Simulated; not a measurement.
# Ti: a test of stability by relaxation, part 2 of 2

This session takes Ti and sets out to break the symmetry and see whether a relaxation comes back and disturb the structure and relax it again.

DFT r2SCAN, scalar-relativistic, plane waves, PAW.

### 8 Relaxing from there

File input.yaml:

```yaml
crystal:
  lattice:
    - [0.0, -2.0551516167, -2.0551516167]
    - [0.0, 2.0551516167, -2.0551516167]
    - [4.1103032334, 0.0, 0.0]
  atoms:
    - { symbol: Ti, position: [0.5204950152, 0.3845075398, 0.4820150859] }
    - { symbol: Ti, position: [-0.0204950152, 0.1154924602, 0.0179849141] }
basis:
  ecutwfc: 500
kpoints:
  mp_grid: { grid: [12, 12, 8] }
hamiltonian:
  xc: r2scan
scf:
  occupations: { method: gaussian, width: 0.15 }
output:
  forces: true
  stress: true
  eigenvalues: true
relax:
  adjacent_minimum: "off"
  f_tol: 0.01
  max_steps: 80
  cell: { stress_tol: 0.1 }
```

Started as:

```sh
$ dft run input.yaml --threads 2 --pin off --max-ram 5120MiB --backend cpu --events-out ev --progress --plain --runs-dir out
```

Output:

```text
Warning: RAYON_NUM_THREADS=2 ignored (pool sized by the plan → 2); use --threads N
Engine: dft, x86_64-unknown-linux-gnu
Pseudopotentials: kind: paw
Pseudopotential: Ti, paw, valence charge 12, recommended cutoff 500 eV (meta_gga), Ti.paw
Functional definition: r2SCAN
  parameter k0 = 0.174
  parameter k1 = 0.065
  parameter a1 = 4.9479
  exchange = r2scan_x(k0 = k0, k1 = k1, a1 = a1)
  correlation = r2scan_c
Crystal: 2 atoms, lattice volume = 34.721 Å³
Basis set: ecut = 500 eV, 903 PW (Γ), exchange–correlation on 96×96×120 points (64 copies of the dense FFT grid, shifted against one another)
Bands: 16, of which v1, the nominal top of the filled ones, is band 12 counted from 1 (11 counted from 0)
Symmetry: 2 space group operations
Space group: P-1 (ITA 2), of the structure as read, at distance tolerance 3.3e-5 Å
k-points: 580 of 1152
Non-local potential: Ti, projectors of the file, l = 0: 3, l = 1: 2, l = 2: 3, l = 3: 1
PAW form: soft (Blöchl's): semilocal exchange-correlation on the pseudo side does not see the compensation charge
PAW frozen core: Ti, regenerated for the run's functional (the file was generated under x = pbe(κ = 0.804, μ = 0.2195149727645171), c = pbe(β = 0.06672455060314922))
PAW one-centre angular grid: Ti, 590 points (default); XC on 160 Gauss nodes
Initial density: superposition of atomic densities (neutral atoms: chi_scale 0, normalization atom), corrected by the library's trained network
Initial wavefunctions: pseudopotential atomic-orbital guess
Functional: x = r2scan, c = r2scan; τ floored in thin density (d = 2e-4 eV/Å³)
SCF iter   1: F=—  HF=-5007.772210 eV  |F-HF|=—  |Δ(HF+E_count)|=         —  Δρ=1.60e-2  dr2=7.66e-2  dr2_τ=2.22e-2  ethr=1.77e-3  ⟨swp⟩=3.2  Hψ=38504  notcnv=0
preconditioner: auto → none  [metal: Δε(μ)=0.003 eV  Ē_g=3.179 eV  σ=0.150 eV  W_gap=0.01  n_scr=6 (ndim 8)  ℏωp=17.8 eV  f_vac=0.000  D(μ)=2.56/eV (n_scr^D=28)  sad-step TF]
SCF iter   2: F=—  HF=-5007.831119 eV  |F-HF|=—  |Δ(HF+E_count)|=   5.89e-2  Δρ=6.17e-3  dr2=1.14e-2  dr2_τ=8.07e-4  ethr=3.19e-4  ⟨swp⟩=2.7  Hψ=22253  notcnv=0
SCF iter   3: F=—  HF=-5007.832217 eV  |F-HF|=—  |Δ(HF+E_count)|=   1.10e-3  Δρ=1.87e-3  dr2=6.61e-4  dr2_τ=1.17e-4  ethr=4.76e-5  ⟨swp⟩=2.2  Hψ=12549  notcnv=0
SCF iter   4: F=—  HF=-5007.832962 eV  |F-HF|=—  |Δ(HF+E_count)|=   7.45e-4  Δρ=9.37e-4  dr2=6.13e-4  dr2_τ=1.56e-5  ethr=2.75e-6  ⟨swp⟩=2.0  Hψ=14903  notcnv=0
SCF iter   5: F=—  HF=-5007.832881 eV  |F-HF|=—  |Δ(HF+E_count)|=   8.12e-5  Δρ=3.72e-4  dr2=2.39e-5  dr2_τ=1.91e-6  ethr=2.55e-6  ⟨swp⟩=2.0  Hψ=11793  notcnv=0
SCF iter   6: F=—  HF=-5007.832901 eV  |F-HF|=—  |Δ(HF+E_count)|=   1.98e-5  Δρ=6.29e-5  dr2=5.80e-7  dr2_τ=6.13e-8  ethr=9.96e-8  ⟨swp⟩=3.0  Hψ=17136  notcnv=0
SCF iter   7: F=-5007.832901 eV  HF=-5007.832901 eV  |F-HF|=3.95e-8  |Δ(HF+E_count)|=   2.72e-7  Δρ=1.67e-5  dr2=3.94e-8  dr2_τ=4.11e-9  ethr=4.17e-10  ⟨swp⟩=5.1  Hψ=37661  notcnv=0
SCF 1 converged in 7 iterations: F = -5007.832901 eV  dr2 = 3.94e-8
relax step   1: F+E_penalty+E_count = -5007.83290134 eV  Δ(F+E_penalty+E_count) = +0.000e0 eV  max|allowed force component| = 1.321e0 eV/Å  Δτ_max = 0.0000 Å  P = +2.568 GPa  Ω = 34.721 Å³  (7 SCF iters, dr2 threshold 1.00e-7 eV, accepted)
Crystal: 2 atoms, lattice volume = 33.032 Å³
Basis set: ecut = 500 eV, 833 PW (Γ), exchange–correlation on 96×96×120 points (64 copies of the dense FFT grid, shifted against one another)
Initial density: handed on by an earlier stage of this run
Initial wavefunctions: those handed on with the density
iter 1 solved again at ethr=6.01e-4 eV; its pass at ethr=3.10e-3 eV (dr2=1.44e-1 eV) is discarded
SCF iter   1: F=—  HF=-5008.038091 eV  |F-HF|=—  |Δ(HF+E_count)|=         —  Δρ=2.30e-2  dr2=1.45e-1  dr2_τ=4.30e0  ethr=6.01e-4  ⟨swp⟩=1.0  Hψ=67409  notcnv=0
preconditioner: auto → none  [metal: Δε(μ)=0.003 eV  Ē_g=3.226 eV  σ=0.150 eV  W_gap=0.01  n_scr=6 (ndim 8)  ℏωp=18.3 eV  f_vac=0.000  D(μ)=2.34/eV (n_scr^D=28)]
SCF iter   2: F=—  HF=-5008.422713 eV  |F-HF|=—  |Δ(HF+E_count)|=   3.85e-1  Δρ=1.14e-2  dr2=4.96e-2  dr2_τ=2.52e-3  ethr=6.01e-4  ⟨swp⟩=2.0  Hψ=18575  notcnv=0
SCF iter   3: F=—  HF=-5008.418708 eV  |F-HF|=—  |Δ(HF+E_count)|=   4.00e-3  Δρ=6.94e-3  dr2=6.50e-3  dr2_τ=5.57e-4  ethr=2.06e-4  ⟨swp⟩=2.0  Hψ=12153  notcnv=0
SCF iter   4: F=—  HF=-5008.423216 eV  |F-HF|=—  |Δ(HF+E_count)|=   4.51e-3  Δρ=2.45e-3  dr2=7.57e-4  dr2_τ=1.58e-4  ethr=2.71e-5  ⟨swp⟩=2.9  Hψ=15385  notcnv=0
SCF iter   5: F=—  HF=-5008.423896 eV  |F-HF|=—  |Δ(HF+E_count)|=   6.81e-4  Δρ=4.73e-4  dr2=2.45e-5  dr2_τ=5.45e-6  ethr=3.15e-6  ⟨swp⟩=2.8  Hψ=16172  notcnv=0
SCF iter   6: F=—  HF=-5008.423922 eV  |F-HF|=—  |Δ(HF+E_count)|=   2.61e-5  Δρ=1.20e-4  dr2=2.72e-6  dr2_τ=1.82e-7  ethr=1.02e-7  ⟨swp⟩=2.9  Hψ=16819  notcnv=0
SCF iter   7: F=—  HF=-5008.423924 eV  |F-HF|=—  |Δ(HF+E_count)|=   1.28e-6  Δρ=4.05e-5  dr2=3.75e-7  dr2_τ=2.58e-8  ethr=1.14e-8  ⟨swp⟩=2.4  Hψ=15744  notcnv=0
SCF iter   8: F=-5008.423924 eV  HF=-5008.423924 eV  |F-HF|=2.67e-9  |Δ(HF+E_count)|=   1.10e-9  Δρ=8.19e-6  dr2=1.41e-8  dr2_τ=1.42e-9  ethr=8.33e-10  ⟨swp⟩=5.1  Hψ=40172  notcnv=0
SCF 2 converged in 8 iterations: F = -5008.423924 eV  dr2 = 1.41e-8
relax step   2: F+E_penalty+E_count = -5008.42392370 eV  Δ(F+E_penalty+E_count) = -5.910e-1 eV  max|allowed force component| = 8.876e-1 eV/Å  Δτ_max = 0.1988 Å  P = +6.463 GPa  Ω = 33.032 Å³  energy of the carried Pulay correction = +1.025e-3 eV  (8 SCF iters, dr2 threshold 2.00e-7 eV, accepted)
Crystal: 2 atoms, lattice volume = 33.886 Å³
Basis set: ecut = 500 eV, 869 PW (Γ), exchange–correlation on 96×96×120 points (64 copies of the dense FFT grid, shifted against one another)
iter 1 solved again at ethr=4.13e-4 eV; its pass at ethr=3.10e-3 eV (dr2=9.92e-2 eV) is discarded
SCF iter   1: F=—  HF=-5007.751593 eV  |F-HF|=—  |Δ(HF+E_count)|=         —  Δρ=1.92e-2  dr2=9.93e-2  dr2_τ=4.27e0  ethr=4.13e-4  ⟨swp⟩=1.0  Hψ=71083  notcnv=0
preconditioner: auto → none  [metal: Δε(μ)=0.002 eV  Ē_g=3.082 eV  σ=0.150 eV  W_gap=0.01  n_scr=6 (ndim 8)  ℏωp=18.0 eV  f_vac=0.000  D(μ)=3.12/eV (n_scr^D=36)]
SCF iter   2: F=—  HF=-5008.576565 eV  |F-HF|=—  |Δ(HF+E_count)|=   8.25e-1  Δρ=9.92e-3  dr2=3.79e-2  dr2_τ=1.61e-3  ethr=4.13e-4  ⟨swp⟩=2.1  Hψ=18621  notcnv=0
SCF iter   3: F=—  HF=-5008.572859 eV  |F-HF|=—  |Δ(HF+E_count)|=   3.71e-3  Δρ=5.70e-3  dr2=5.37e-3  dr2_τ=2.98e-4  ethr=1.58e-4  ⟨swp⟩=2.0  Hψ=11732  notcnv=0
SCF iter   4: F=—  HF=-5008.577095 eV  |F-HF|=—  |Δ(HF+E_count)|=   4.24e-3  Δρ=1.95e-3  dr2=1.01e-3  dr2_τ=1.00e-4  ethr=2.24e-5  ⟨swp⟩=2.5  Hψ=15334  notcnv=0
SCF iter   5: F=—  HF=-5008.577450 eV  |F-HF|=—  |Δ(HF+E_count)|=   3.55e-4  Δρ=7.06e-4  dr2=1.16e-4  dr2_τ=1.04e-5  ethr=4.21e-6  ⟨swp⟩=2.5  Hψ=14708  notcnv=0
SCF iter   6: F=—  HF=-5008.577500 eV  |F-HF|=—  |Δ(HF+E_count)|=   4.93e-5  Δρ=2.48e-4  dr2=1.64e-5  dr2_τ=1.57e-6  ethr=4.85e-7  ⟨swp⟩=2.1  Hψ=14947  notcnv=0
SCF iter   7: F=—  HF=-5008.577497 eV  |F-HF|=—  |Δ(HF+E_count)|=   2.67e-6  Δρ=8.62e-5  dr2=2.20e-6  dr2_τ=8.38e-8  ethr=6.84e-8  ⟨swp⟩=2.3  Hψ=13182  notcnv=0
SCF iter   8: F=-5008.577497 eV  HF=-5008.577497 eV  |F-HF|=1.27e-9  |Δ(HF+E_count)|=   3.04e-7  Δρ=1.18e-5  dr2=2.23e-8  dr2_τ=2.99e-9  ethr=8.33e-10  ⟨swp⟩=3.2  Hψ=35420  notcnv=0
SCF 3 converged in 8 iterations: F = -5008.577497 eV  dr2 = 2.23e-8
relax step   3: F+E_penalty+E_count = -5008.57749654 eV  Δ(F+E_penalty+E_count) = -1.536e-1 eV  max|allowed force component| = 2.563e-1 eV/Å  Δτ_max = 0.1957 Å  P = +2.905 GPa  Ω = 33.886 Å³  energy of the carried Pulay correction = +4.991e-4 eV  (8 SCF iters, dr2 threshold 2.00e-7 eV, accepted)
Crystal: 2 atoms, lattice volume = 34.566 Å³
Basis set: ecut = 500 eV, 887 PW (Γ), exchange–correlation on 96×96×120 points (64 copies of the dense FFT grid, shifted against one another)
iter 1 solved again at ethr=8.35e-5 eV; its pass at ethr=3.10e-3 eV (dr2=2.00e-2 eV) is discarded
SCF iter   1: F=—  HF=-5008.427251 eV  |F-HF|=—  |Δ(HF+E_count)|=         —  Δρ=7.20e-3  dr2=2.01e-2  dr2_τ=3.22e-1  ethr=8.35e-5  ⟨swp⟩=1.0  Hψ=67573  notcnv=0
preconditioner: auto → none  [metal: Δε(μ)=0.002 eV  Ē_g=3.038 eV  σ=0.150 eV  W_gap=0.01  n_scr=6 (ndim 8)  ℏωp=17.9 eV  f_vac=0.000  D(μ)=3.27/eV (n_scr^D=36)]
SCF iter   2: F=—  HF=-5008.612290 eV  |F-HF|=—  |Δ(HF+E_count)|=   1.85e-1  Δρ=3.10e-3  dr2=5.80e-3  dr2_τ=2.47e-4  ethr=8.35e-5  ⟨swp⟩=2.0  Hψ=18539  notcnv=0
SCF iter   3: F=—  HF=-5008.611340 eV  |F-HF|=—  |Δ(HF+E_count)|=   9.50e-4  Δρ=1.73e-3  dr2=4.83e-4  dr2_τ=4.50e-5  ethr=2.42e-5  ⟨swp⟩=2.0  Hψ=11704  notcnv=0
SCF iter   4: F=—  HF=-5008.611721 eV  |F-HF|=—  |Δ(HF+E_count)|=   3.81e-4  Δρ=7.98e-4  dr2=8.63e-5  dr2_τ=1.36e-5  ethr=2.01e-6  ⟨swp⟩=2.7  Hψ=14642  notcnv=0
SCF iter   5: F=—  HF=-5008.611842 eV  |F-HF|=—  |Δ(HF+E_count)|=   1.22e-4  Δρ=1.98e-4  dr2=1.15e-5  dr2_τ=9.17e-7  ethr=3.60e-7  ⟨swp⟩=2.3  Hψ=15476  notcnv=0
SCF iter   6: F=—  HF=-5008.611842 eV  |F-HF|=—  |Δ(HF+E_count)|=   8.57e-7  Δρ=6.10e-5  dr2=9.47e-7  dr2_τ=9.50e-8  ethr=4.77e-8  ⟨swp⟩=2.0  Hψ=15230  notcnv=0
SCF iter   7: F=-5008.611841 eV  HF=-5008.611841 eV  |F-HF|=3.05e-8  |Δ(HF+E_count)|=   2.23e-7  Δρ=1.97e-5  dr2=1.07e-7  dr2_τ=4.93e-9  ethr=8.33e-10  ⟨swp⟩=5.1  Hψ=39003  notcnv=0
SCF 4 converged in 7 iterations: F = -5008.611841 eV  dr2 = 1.07e-7
relax step   4: F+E_penalty+E_count = -5008.61184127 eV  Δ(F+E_penalty+E_count) = -3.434e-2 eV  max|allowed force component| = 1.955e-2 eV/Å  Δτ_max = 0.0507 Å  P = +0.528 GPa  Ω = 34.566 Å³  energy of the carried Pulay correction = +9.146e-5 eV  (7 SCF iters, dr2 threshold 2.00e-7 eV, accepted)
Crystal: 2 atoms, lattice volume = 34.730 Å³
Basis set: ecut = 500 eV, 893 PW (Γ), exchange–correlation on 96×96×120 points (64 copies of the dense FFT grid, shifted against one another)
iter 1 solved again at ethr=1.12e-6 eV; its pass at ethr=3.10e-3 eV (dr2=2.69e-4 eV) is discarded
SCF iter   1: F=—  HF=-5008.610130 eV  |F-HF|=—  |Δ(HF+E_count)|=         —  Δρ=1.04e-3  dr2=2.86e-4  dr2_τ=3.42e-3  ethr=1.12e-6  ⟨swp⟩=2.0  Hψ=61890  notcnv=0
preconditioner: auto → none  [metal: Δε(μ)=0.001 eV  Ē_g=3.032 eV  σ=0.150 eV  W_gap=0.00  n_scr=6 (ndim 8)  ℏωp=17.8 eV  f_vac=0.000  D(μ)=3.29/eV (n_scr^D=36)]
SCF iter   2: F=—  HF=-5008.613367 eV  |F-HF|=—  |Δ(HF+E_count)|=   3.24e-3  Δρ=3.40e-4  dr2=2.52e-5  dr2_τ=7.35e-6  ethr=1.12e-6  ⟨swp⟩=2.0  Hψ=16513  notcnv=0
SCF iter   3: F=—  HF=-5008.613370 eV  |F-HF|=—  |Δ(HF+E_count)|=   2.95e-6  Δρ=1.85e-4  dr2=5.85e-6  dr2_τ=6.22e-7  ethr=1.05e-7  ⟨swp⟩=1.9  Hψ=11422  notcnv=0
SCF iter   4: F=—  HF=-5008.613376 eV  |F-HF|=—  |Δ(HF+E_count)|=   6.21e-6  Δρ=5.89e-5  dr2=1.21e-6  dr2_τ=7.11e-8  ethr=2.44e-8  ⟨swp⟩=2.5  Hψ=15851  notcnv=0
SCF iter   5: F=-5008.613376 eV  HF=-5008.613376 eV  |F-HF|=8.06e-8  |Δ(HF+E_count)|=   2.35e-7  Δρ=2.29e-5  dr2=1.70e-7  dr2_τ=6.70e-9  ethr=8.33e-10  ⟨swp⟩=2.9  Hψ=36061  notcnv=0
SCF 5 converged in 5 iterations: F = -5008.613376 eV  dr2 = 1.70e-7
relax step   5: F+E_penalty+E_count = -5008.61337609 eV  Δ(F+E_penalty+E_count) = -1.535e-3 eV  max|allowed force component| = 1.832e-3 eV/Å  Δτ_max = 0.0041 Å  P = +0.001 GPa  Ω = 34.730 Å³  energy of the carried Pulay correction = -5.190e-6 eV  (5 SCF iters, dr2 threshold 2.00e-7 eV, accepted)
Crystal: 2 atoms, lattice volume = 34.729 Å³
Basis set: ecut = 500 eV, 895 PW (Γ), exchange–correlation on 96×96×120 points (64 copies of the dense FFT grid, shifted against one another)
iter 1 solved again at ethr=5.17e-8 eV; its pass at ethr=3.10e-3 eV (dr2=1.24e-5 eV) is discarded
SCF iter   1: F=—  HF=-5008.613286 eV  |F-HF|=—  |Δ(HF+E_count)|=         —  Δρ=2.56e-4  dr2=1.71e-5  dr2_τ=1.42e-4  ethr=5.17e-8  ⟨swp⟩=2.2  Hψ=59217  notcnv=0
preconditioner: auto → none  [metal: Δε(μ)=0.005 eV  Ē_g=3.034 eV  σ=0.150 eV  W_gap=0.02  n_scr=6 (ndim 8)  ℏωp=17.8 eV  f_vac=0.000  D(μ)=3.30/eV (n_scr^D=36)]
SCF iter   2: F=—  HF=-5008.613481 eV  |F-HF|=—  |Δ(HF+E_count)|=   1.95e-4  Δρ=1.20e-4  dr2=3.91e-6  dr2_τ=5.26e-7  ethr=5.17e-8  ⟨swp⟩=2.0  Hψ=16559  notcnv=0
SCF iter   3: F=—  HF=-5008.613482 eV  |F-HF|=—  |Δ(HF+E_count)|=   7.37e-7  Δρ=7.38e-5  dr2=1.39e-6  dr2_τ=5.58e-8  ethr=1.63e-8  ⟨swp⟩=1.0  Hψ=9285  notcnv=0
SCF iter   4: F=—  HF=-5008.613483 eV  |F-HF|=—  |Δ(HF+E_count)|=   8.53e-7  Δρ=1.81e-5  dr2=2.14e-7  dr2_τ=4.15e-9  ethr=5.81e-9  ⟨swp⟩=3.0  Hψ=16553  notcnv=0
SCF iter   5: F=-5008.613483 eV  HF=-5008.613483 eV  |F-HF|=7.96e-9  |Δ(HF+E_count)|=   4.04e-8  Δρ=1.00e-5  dr2=3.08e-8  dr2_τ=9.24e-10  ethr=5.47e-10  ⟨swp⟩=4.0  Hψ=27467  notcnv=0
SCF 6 converged in 5 iterations: F = -5008.613483 eV  dr2 = 3.08e-8
relax step   6: F+E_penalty+E_count = -5008.61348296 eV  Δ(F+E_penalty+E_count) = -1.069e-4 eV  max|allowed force component| = 3.771e-4 eV/Å  Δτ_max = 0.0003 Å  P = +0.008 GPa  Ω = 34.729 Å³  energy of the carried Pulay correction = -4.765e-6 eV  (5 SCF iters, dr2 threshold 1.31e-7 eV, accepted)
Basis set: ecut = 500 eV, 895 PW (Γ), exchange–correlation on 96×96×128 points (64 copies of the dense FFT grid, shifted against one another)
Initial wavefunctions: pseudopotential atomic-orbital guess (no wavefunctions were taken with the density)
iter 1 solved again at ethr=6.75e-10 eV; its pass at ethr=3.10e-3 eV (dr2=1.62e-7 eV) is discarded
SCF iter   1: F=—  HF=-5008.613491 eV  |F-HF|=—  |Δ(HF+E_count)|=         —  Δρ=6.11e-5  dr2=1.02e-7  dr2_τ=4.26e-7  ethr=6.75e-10  ⟨swp⟩=3.0  Hψ=65069  notcnv=0
preconditioner: auto → none  [metal: Δε(μ)=0.006 eV  Ē_g=3.034 eV  σ=0.150 eV  W_gap=0.02  n_scr=6 (ndim 8)  ℏωp=17.8 eV  f_vac=0.000  D(μ)=3.30/eV (n_scr^D=36)]
SCF iter   2: F=—  HF=-5008.613493 eV  |F-HF|=—  |Δ(HF+E_count)|=   1.52e-6  Δρ=2.94e-5  dr2=1.49e-8  dr2_τ=7.01e-8  ethr=4.23e-10  ⟨swp⟩=2.2  Hψ=13097  notcnv=0
SCF iter   3: F=—  HF=-5008.613493 eV  |F-HF|=—  |Δ(HF+E_count)|=   4.85e-7  Δρ=8.16e-6  dr2=2.97e-9  dr2_τ=5.54e-9  ethr=6.23e-11  ⟨swp⟩=2.1  Hψ=15276  notcnv=0
SCF iter   4: F=—  HF=-5008.613493 eV  |F-HF|=—  |Δ(HF+E_count)|=   3.71e-8  Δρ=2.66e-6  dr2=6.46e-10  dr2_τ=5.51e-10  ethr=1.24e-11  ⟨swp⟩=2.1  Hψ=14590  notcnv=0
SCF iter   5: F=-5008.613493 eV  HF=-5008.613493 eV  |F-HF|=2.55e-10  |Δ(HF+E_count)|=   3.97e-9  Δρ=7.53e-7  dr2=5.99e-11  dr2_τ=3.38e-11  ethr=1.00e-12  ⟨swp⟩=2.3  Hψ=33194  notcnv=0
SCF 7 converged in 5 iterations: F = -5008.613493 eV  dr2 = 5.99e-11
relax step   7: F+E_penalty+E_count = -5008.61349330 eV  Δ(F+E_penalty+E_count) = -1.034e-5 eV  max|allowed force component| = 3.233e-4 eV/Å  Δτ_max = 0.0000 Å  P = +0.004 GPa  Ω = 34.729 Å³  stress off target by 7.09e-2 GPa  SCF on the basis re-selected at this cell (its energy is not comparable with the rows above)  (5 SCF iters)
basis re-selected at this cell: Δ(F+E_penalty+E_count) = -1.034e-5 eV, ΔP = -0.003 GPa vs the last step (what re-selecting the basis moved, of the pressure what is left beyond the Pulay correction that the steps carried, after the strain that the cell walked since its last selection, with what the two solves' SCF thresholds leave and, on support functions, any second-order correction that the steps lacked; it is no measure of the basis error at this ecutwfc). The dense FFT grid was sized anew with the basis: this SCF ran on 24×24×32 points, the steps before it on 24×24×30, so part of this shift can come from that change (see relax.cell in the input reference). This SCF's stress stands 7.09e-2 GPa from its target on what of the cell is left free (relax.cell.stress_tol is 1.00e-1 GPa) and its largest allowed force component is 3.23e-4 eV/Å (relax.f_tol is 1.00e-2 eV/Å): within both
SCF converged after 5 iterations
Free energy (F): -5008.613493 eV
Harris-Foulkes:  -5008.613493 eV  (|F-HF|=2.55e-10)
Internal energy: -5008.576322 eV  (E = F + TS)
E sigma→0 (E₀):  -5008.594908 eV
Entropy (-TS):   -0.037171 eV (-18.586 meV/atom)
Fermi energy:    13.252895 eV
--- Per-component energies (eV) ---
  E_band       = -340.921696
  E_kinetic    = 544.916216
  E_local      = -1618.449317  (includes V_loc(G=0)·N_el)
  E_nonlocal   = 14.642498
  E_hartree    = 662.587900
  E_xc         = -185.571399
  E_vxc        = -265.333230  (∫ρ·V_xc dr)
  E_paw        = -2113.431636  (= ΣΔE_a)
  E_vpaw       = -360.177443  (= ΣTr[D̂ρ^β])
  E_aug_tail   = 0.000175  (compensation charges beyond the density's cutoff)
  E_vtau       = 18.303338  (kinetic-family band-sum trace: ∫τ·v_τ [+ j·A + Jᵃ·Aᵃ] dr)
  E_ewald      = -2312.763844
  E_core_change = -0.506914  (= ΣΔE_core)
  E_smearing   = -0.037171  (= −TS)
  E_closure    = 0.000000  (closes the sum)
  Σ components = -5008.613493   (vs F -5008.613493, Δ=0.00e0)
--- Forces (eV/Å), atoms counted from 1 ---
  atom   1  Ti    -0.00032333    -0.00006476     0.00008819
  atom   2  Ti     0.00032333     0.00006476    -0.00008819
  max |Σ_I F_I| component: 0.00e0 eV/Å
--- Stress (GPa, compression-positive) ---
       -0.070844       0.003430       0.000772
        0.003430       0.048030       0.010474
        0.000772       0.010474       0.035720
  P = ⅓ Tr σ = 0.0043 GPa (0.043 kbar)
--- Band table (eV; the first three rows and the last of 580) ---
  k-point 0: bands = ["-45.8166", "-45.6517", "-21.2572", "-20.8402", "-20.8396", "-20.6099", "-20.6086", "-20.6084", "6.7521", "10.5977", "11.5077", "14.1686", "14.2859", "14.2893", "15.8726", "15.9791"]
  k-point 1: bands = ["-45.8103", "-45.6580", "-21.2345", "-20.8315", "-20.8309", "-20.6366", "-20.6175", "-20.6173", "6.9251", "10.5916", "11.5890", "14.0383", "14.3629", "14.3662", "15.4808", "15.8494"]
  k-point 2: bands = ["-45.7925", "-45.6759", "-21.1692", "-20.8066", "-20.8061", "-20.7120", "-20.6428", "-20.6426", "7.4267", "10.4657", "11.8268", "13.6853", "14.5916", "14.5945", "14.7470", "15.4895"]
  k-point 579: bands = ["-45.6440", "-45.6440", "-21.0653", "-21.0653", "-21.0649", "-21.0649", "-20.8560", "-20.8560", "11.6525", "11.6525", "12.8476", "12.8479", "12.8506", "12.8509", "15.6088", "15.6088"]
--- Relaxed structure (6 steps of the walk, 6 accepted, 1 SCFs on fresh bases) ---
  F+E_penalty+E_count = -5008.61349330 eV   max|allowed force component| = 3.233e-4 eV/Å   (the final SCF, on the basis selected at the relaxed cell)
  cell:  # Å, volume = 34.7290 Å³
    - [6.629423517384296e-5, -2.044385933279852, -2.0451843487097374]
    - [-4.194538873112333e-5, 2.04472176015013, -2.045520175580015]
    - [4.152370848649547, -0.0001082396239049663, -2.4348846442719624e-5]
  atoms:
    - { symbol: Ti, position: [0.500000989916634, 0.5000063739665402, 0.500010068784346] }
    - { symbol: Ti, position: [-9.899166341820884e-7, -6.373966540495966e-6, -1.0068784345980477e-5] }
```

It took 2.4 min on 2 threads of Oxide Virtual Turin-like (Zen 5), shared host; peak memory 0.77 GiB.

Step by step:

```csv
step,energy from step 1 (eV/cell),largest force component (eV/Å),pressure (GPa),volume (Å³)
1,0.0000,1.3213,2.57,34.72
2,-0.5910,0.8876,6.46,33.03
3,-0.7446,0.2563,2.91,33.89
4,-0.7789,0.0196,0.53,34.57
5,-0.7805,0.0018,0.00,34.73
6,-0.7806,0.0004,0.01,34.73
7,-0.7806,0.0003,0.00,34.73
```

Step 1 is the start. Step 7 repeats the geometry before it on a plane-wave basis chosen anew for that cell, so its energy need not be comparable with the rows above.

|  | before | after | change |
| --- | --- | --- | --- |
| a (Å) | 2.906 | 2.892 | -0.5 % |
| b (Å) | 2.906 | 2.892 | -0.5 % |
| c (Å) | 4.110 | 4.152 | +1.0 % |
| γ (°) | 90.00 | 89.98 | 0.0 % |
| volume (Å³/atom) | 17.36 | 17.36 | 0.0 % |
| shortest distance (Å) | 2.455 | 2.892 | +17.8 % |
| space group (0.01 Å) | P-1 | I4/mmm | changed |

### 9 Results

This closing draws on all 2 parts. Changes of volume or cell count from the first structure of part 1.

```
                                                                           quantity                                      value
                  cost of the disturbance (test of stability by relaxation, step 6)                             390.2 meV/atom
end of the relaxation, from the reference (test of stability by relaxation, step 6)                              -0.1 meV/atom
                        final space group (test of stability by relaxation, step 6)  Fm-3m (tolerance 0.05 Å; reference Fm-3m)
                            volume change (test of stability by relaxation, step 6)                                    +0.02 %
```

In words: Test of stability by relaxation, step 6: it comes back to the reference (within 1.5 meV/atom), so the structure resists this disturbance.
